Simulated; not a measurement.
# NaSe (doublet): correlated methods under varied settings

What do other methods and options give for NaSe (doublet) at this geometry, and how long do they take?

Method: the settings change from run to run; program: unnamed code, Gaussian basis.

29 further runs of the same task are left out: 14 for a known fault of the program, 7 that didn't finish, 8 set aside as unsound or not needed. Runs told in other sessions of the task aren't counted.

## Step 1: The geometry

The geometry is a PBE0/def2-TZVP stationary point (not a proven minimum) of the parent state, kept for this charge and spin. No spin-orbit coupling is included. The filled d shell of Se may be among the frozen orbitals whatever the setting's name suggests.

2 atoms, charge 0, spin multiplicity 2.

Atoms are counted from 1 here; the program's logs count them from 0.

No contacts short enough for the rule that draws bonds.

## Step 2: MP2 on ROHF/aug-cc-pVDZ

in.yaml

```yaml
crystal:
  periodic: [false, false, false]
  atoms:
    - {symbol: Se, position_ang: [0.000000, 0.000000, 0.000000]}
    - {symbol: Na, position_ang: [0.000000, 0.000000, 3.655800]}
basis:
  gaussian: {orbitals: aug-cc-pVDZ}
magnetization: {spin_polarized: false, initial_magnetization: 1}
correlation: {method: mp2, electrons: valence}
output: {forces: true}
```

Launch:

```
$ dft run in.yaml --threads 1 --pin off --events-out ev --progress --plain --max-ram 2393MiB
```

What it wrote:

```text
Functional definition: HF
  name "HF"
  cite "Fock, Z. Phys. 61, 126 (1930) doi:10.1007/BF01340294"
  parent pbe
  exchange = exact_x
  correlation = 0
662 factors; integrals over basis functions are off by at most 3.7e-4 eV
mean field evaluation 1: about -69705.8997 eV, gradient 1.1e1 eV
mean field evaluation 2: about -69705.9007 eV, gradient 1.1e1 eV
mean field evaluation 4: about -69706.3065 eV, gradient 5.0e0 eV
mean field evaluation 8: about -69706.4936 eV, gradient 8.7e-1 eV
mean field evaluation 16: about -69706.4263 eV, gradient 2.9e0 eV
mean field evaluation 32: about -69706.0412 eV, gradient 4.1e-1 eV
mean field evaluation 64: about -69706.5045 eV, gradient 1.4e-1 eV
mean field -69706.50464984 eV, -2561.6667971159 hartree, gradient 2.0e-6 eV, S^2 0.750000; 9 other end points of the search recorded, 0 dependent functions left out
mean field evaluation 96: about -69706.6153 eV, gradient 1.5e-3 eV
mean field evaluation 128: about -69706.0020 eV, gradient 1.9e0 eV
mean field evaluation 160: about -69706.6122 eV, gradient 2.5e-1 eV
mean field evaluation 192: about -69706.5898 eV, gradient 3.4e-1 eV
10 core orbitals not correlated: weight in the atoms' cores, before any rotation towards them, 1.000 or more for the frozen orbitals, at most 0.000 for the correlated occupied ones
reference -69706.50464984 eV, -2561.6667971159 hartree; 13, 12 occupied and 40, 41 virtual orbitals, 662 factors
second order -3.42855179 eV of doubles, -0.06449376 eV of singles
the calculation of the forces begins
Total energy: -69709.99769540 eV, -2561.7951641725 hartree
Atom 0 at     0.000000     0.000000     0.000000 Å, force    -0.000000    -0.000000     1.133356 eV/Å
Atom 1 at     0.000000     0.000000     3.655800 Å, force     0.000000     0.000000    -1.133356 eV/Å
Dipole moment:    -0.000000     0.000000     2.710865 e Å
```

Wall time 10 s (1 thread of Arm Neoverse V1, shared host).

## Step 3: CASSCF(5,7)/cc-pVDZ

in.yaml, as its differences from that of step 2:

```diff
@@ -6,5 +6,5 @@
 basis:
-  gaussian: {orbitals: aug-cc-pVDZ}
+  gaussian: {orbitals: cc-pVDZ}
 magnetization: {spin_polarized: false, initial_magnetization: 1}
-correlation: {method: mp2, electrons: valence}
+correlation: {active_space: {window: {electrons: 5, orbitals: 7}}}
 output: {forces: true}
```

Same command.

What it wrote, shortened:

```text
Functional definition: HF
  name "HF"
  cite "Fock, Z. Phys. 61, 126 (1930) doi:10.1007/BF01340294"
  parent pbe
[...]
496 factors; integrals over basis functions are off by at most 3.6e-4 eV
[...]
mean field -69706.30167842 eV, -2561.6593380538 hartree, gradient 1.0e-6 eV, S^2 0.750000; 10 other end points of the search recorded, 0 dependent functions left out
reference -69706.30167842 eV, -2561.6593380538 hartree; 23, 22 occupied and 22, 23 virtual orbitals, 496 factors
state -69707.43185353 eV, -2561.7008712231 hartree
[...]
Total energy: -69707.43185353 eV, -2561.7008712231 hartree
Atom 0 at     0.000000     0.000000     0.000000 Å, force    -0.000000     0.000000     1.261494 eV/Å
Atom 1 at     0.000000     0.000000     3.655800 Å, force     0.000000    -0.000000    -1.261494 eV/Å
Dipole moment:     0.000000     0.000000     2.603004 e Å
```

It took 23 s on 1 thread of Arm Neoverse V1, shared host.

From the report: 735 determinants; active occupations 1.98, 1.98, 1.00, 0.02, 0.01, 0.01, 0.01.

## Step 4: CCSDT on ROHF/STO-3G

in.yaml

```yaml
crystal:
  periodic: [false, false, false]
  atoms:
    - {symbol: Se, position_ang: [0.000000, 0.000000, 0.000000]}
    - {symbol: Na, position_ang: [0.000000, 0.000000, 3.655800]}
basis:
  gaussian: {orbitals: STO-3G}
magnetization: {spin_polarized: false, initial_magnetization: 1}
correlation: {method: ccsdt, electrons: all}
```

Same command.

What it wrote, shortened:

```text
Functional definition: HF
  name "HF"
  cite "Fock, Z. Phys. 61, 126 (1930) doi:10.1007/BF01340294"
  parent pbe
[...]
328 factors; integrals over basis functions are off by at most 6.1e-8 eV
[...]
mean field -68934.83779915 eV, -2533.3085634074 hartree, gradient 2.9e-6 eV, S^2 0.750000; 8 other end points of the search recorded, 0 dependent functions left out
[...]
determinant -68934.83779915 eV, -2533.3085634074 hartree, with singles and doubles -68935.93455573 eV, -2533.3488684686 hartree
determinant -68934.47856042 eV, -2533.2953616276 hartree, with singles and doubles -68935.55694130 eV, -2533.3349913941 hartree
determinant -68934.83779915 eV, -2533.3085634074 hartree, with singles and doubles -68935.93515189 eV, -2533.3488903769 hartree
determinant -68934.47856042 eV, -2533.2953616276 hartree, with singles and doubles -68935.55694662 eV, -2533.3349915895 hartree
reference -68934.83779915 eV, -2533.3085634074 hartree; 23, 22 occupied and 4, 5 virtual orbitals, 328 factors
second order -1.06171976 eV of doubles, -0.00130897 eV of singles
cycle   1  -1.05743406 eV  change    5.6e-3 eV  update   3.3e-2
[...]
cycle  14  -1.14455061 eV  change   -9.0e-8 eV  update   5.2e-6
Total energy: -68935.98234976 eV, -2533.3506248667 hartree
```

Wall time 13 s (1 thread of Arm Neoverse V1, shared host); peak memory 0.27 GiB.

From the report: correlation -1.1446 eV; T1 0.005; largest double amplitude 0.03.

## Step 5: CCSD(T) on UHF/def2-SVPD

in.yaml

```yaml
crystal:
  periodic: [false, false, false]
  atoms:
    - {symbol: Se, position_ang: [0.000000, 0.000000, 0.000000]}
    - {symbol: Na, position_ang: [0.000000, 0.000000, 3.655800]}
basis:
  gaussian: {orbitals: def2-SVPD}
magnetization: {spin_polarized: true, initial_magnetization: 1}
correlation: {method: ccsd_t, electrons: valence}
```

Same command.

What it wrote, shortened:

```text
Functional definition: HF
  name "HF"
  cite "Fock, Z. Phys. 61, 126 (1930) doi:10.1007/BF01340294"
  parent pbe
[...]
550 factors; integrals over basis functions are off by at most 4.3e-4 eV
[...]
mean field -69697.76753019 eV, -2561.3457138910 hartree, gradient 2.8e-6 eV, S^2 0.795114; 35 other end points of the search recorded, 0 dependent functions left out
determinant -69697.76753019 eV, -2561.3457138910 hartree, with singles and doubles -69704.01485073 eV, -2561.5752986860 hartree
determinant -69697.24347610 eV, -2561.3264552584 hartree, with singles and doubles -69703.47711313 eV, -2561.5555371937 hartree
determinant -69697.15223054 eV, -2561.3231020458 hartree, with singles and doubles -69702.71275318 eV, -2561.5274474838 hartree
determinant -69696.65901226 eV, -2561.3049766083 hartree, with singles and doubles -69702.26204074 eV, -2561.5108841071 hartree
[...]
determinant -69694.55998349 eV, -2561.2278387237 hartree, with singles and doubles -69700.18260765 eV, -2561.4344663504 hartree
determinant -69694.32530753 eV, -2561.2192145415 hartree, with singles and doubles -69699.93681054 eV, -2561.4254334734 hartree
determinant -69697.76753019 eV, -2561.3457138910 hartree, with singles and doubles -69704.01820498 eV, -2561.5754219525 hartree
determinant -69697.24347610 eV, -2561.3264552584 hartree, with singles and doubles -69703.47839915 eV, -2561.5555844542 hartree
10 core orbitals not correlated: weight in the atoms' cores, before any rotation towards them, 1.000 or more for the frozen orbitals, at most 0.000 for the correlated occupied ones
reference -69697.76753019 eV, -2561.3457138910 hartree; 13, 12 occupied and 36, 37 virtual orbitals, 550 factors
second order -6.07318101 eV of doubles, -0.00000000 eV of singles
cycle   1  -6.25067366 eV  change    1.1e-6 eV  update   3.5e-6
perturbative correction -0.16889089 eV, -0.0062066258 hartree
Total energy: -69704.18709475 eV, -2561.5816285371 hartree
```

Run time: 65 s. Hardware: 1 thread of Arm Neoverse V1, shared host.

From the report: ⟨S²⟩ of the determinant 0.795 (pure doublet: 0.75); correlation -6.4196 eV; T1 0.012; largest double amplitude 0.03.

## Step 6: CCSDT(Q)/B/6-31G*

in.yaml

```yaml
crystal:
  periodic: [false, false, false]
  atoms:
    - {symbol: Se, position_ang: [0.000000, 0.000000, 0.000000]}
    - {symbol: Na, position_ang: [0.000000, 0.000000, 3.655800]}
basis:
  gaussian: {orbitals: "6-31G*"}
magnetization: {spin_polarized: false, initial_magnetization: 1}
hamiltonian: {xc: {name: B3LYP}}
correlation: {method: ccsdt_q_b, electrons: outside_noble_gas}
output: {forces: true}
```

Same command.

What it wrote, shortened:

```text
Functional definition: B3LYP
  name "B3LYP"
  cite "Stephens, Devlin, Chabalowski & Frisch, J. Phys. Chem. 98, 11623 (1994) doi:10.1021/j100096a001"
  cite "Becke, Phys. Rev. A 38, 3098 (1988) doi:10.1103/PhysRevA.38.3098"
  cite "Lee, Yang & Parr, Phys. Rev. B 37, 785 (1988) doi:10.1103/PhysRevB.37.785"
  cite "Vosko, Wilk & Nusair, Can. J. Phys. 58, 1200 (1980) doi:10.1139/p80-159"
[...]
781 factors; integrals over basis functions are off by at most 1.9e-7 eV
[...]
mean field -69758.15566114 eV, -2563.5649367708 hartree, gradient 6.0e-6 eV, S^2 0.750000; 4 other end points of the search recorded, 0 dependent functions left out
[...]
19 core orbitals not correlated: weight in the atoms' cores, before any rotation towards them, 1.000 or more for the frozen orbitals, at most 0.000 for the correlated occupied ones
reference -69698.23621112 eV, -2561.3629375974 hartree; 4, 3 occupied and 31, 32 virtual orbitals, 781 factors
second order -2.79106631 eV of doubles, -0.21313080 eV of singles
cycle   1  -3.18035334 eV  change   -1.8e-1 eV  update   9.0e-2
[...]
cycle  32  -3.43001552 eV  change   -2.0e-8 eV  update   1.6e-7
perturbative correction -0.00772013 eV, -0.0002837097 hartree
[...]
Total energy: -69701.67394677 eV, -2561.4892720524 hartree
Atom 0 at     0.000000     0.000000     0.000000 Å, force    -0.000000     0.000000     1.123984 eV/Å
Atom 1 at     0.000000     0.000000     3.655800 Å, force    -0.000000    -0.000000    -1.123984 eV/Å
Dipole moment:    -0.000000    -0.000000     2.337432 e Å
```

Wall time 98 s (1 thread of Arm Neoverse V1, shared host); peak memory 0.79 GiB.

From the report: correlation -3.4377 eV; T1 0.035; largest double amplitude 0.08. The orbitals are Kohn-Sham ones, so correlation energy and T1 don't compare with those on Hartree-Fock orbitals.

## Step 7: All runs side by side


| level | correlated | functions | energy (eV) | from FCI (meV) | time |
| --- | --- | --- | --- | --- | --- |
| MP2 on ROHF/aug-cc-pVDZ | valence | 63 | -69709.9977 |  | 10 s |
| CASSCF(5,7)/cc-pVDZ |  | 45 | -69707.4319 | 2099.6 | 23 s |
| CCSDT on ROHF/STO-3G | all | 27 | -68935.9823 |  | 13 s |
| CCSD(T) on UHF/def2-SVPD | valence | 59 | -69704.1871 |  | 65 s |
| CCSDT(Q)/B/6-31G* (on B3LYP orbitals) | outside noble gas | 54 | -69701.6739 |  | 98 s |

## Step 8: Summary of results

| quantity | value |
| --- | --- |
| runs | 5 |
| quickest | MP2 on ROHF/aug-cc-pVDZ, 10 s |
| slowest | CCSDT(Q)/B/6-31G* (on B3LYP orbitals), 98 s |

Total energies in different bases, with other cores or another treatment of relativity can't be set against each other. «valence» and «outside noble gas» are the program's key words; the logs give how many orbitals each freezes, and for Ga to Kr the 3d shell needn't follow the word's plain sense. CCSDT(Q)/B/6-31G* (on B3LYP orbitals) took 10 times as long as MP2 on ROHF/aug-cc-pVDZ; the jobs differ in more than the method. Hartree-Fock, CASSCF and CASCI lack dynamic correlation by design.
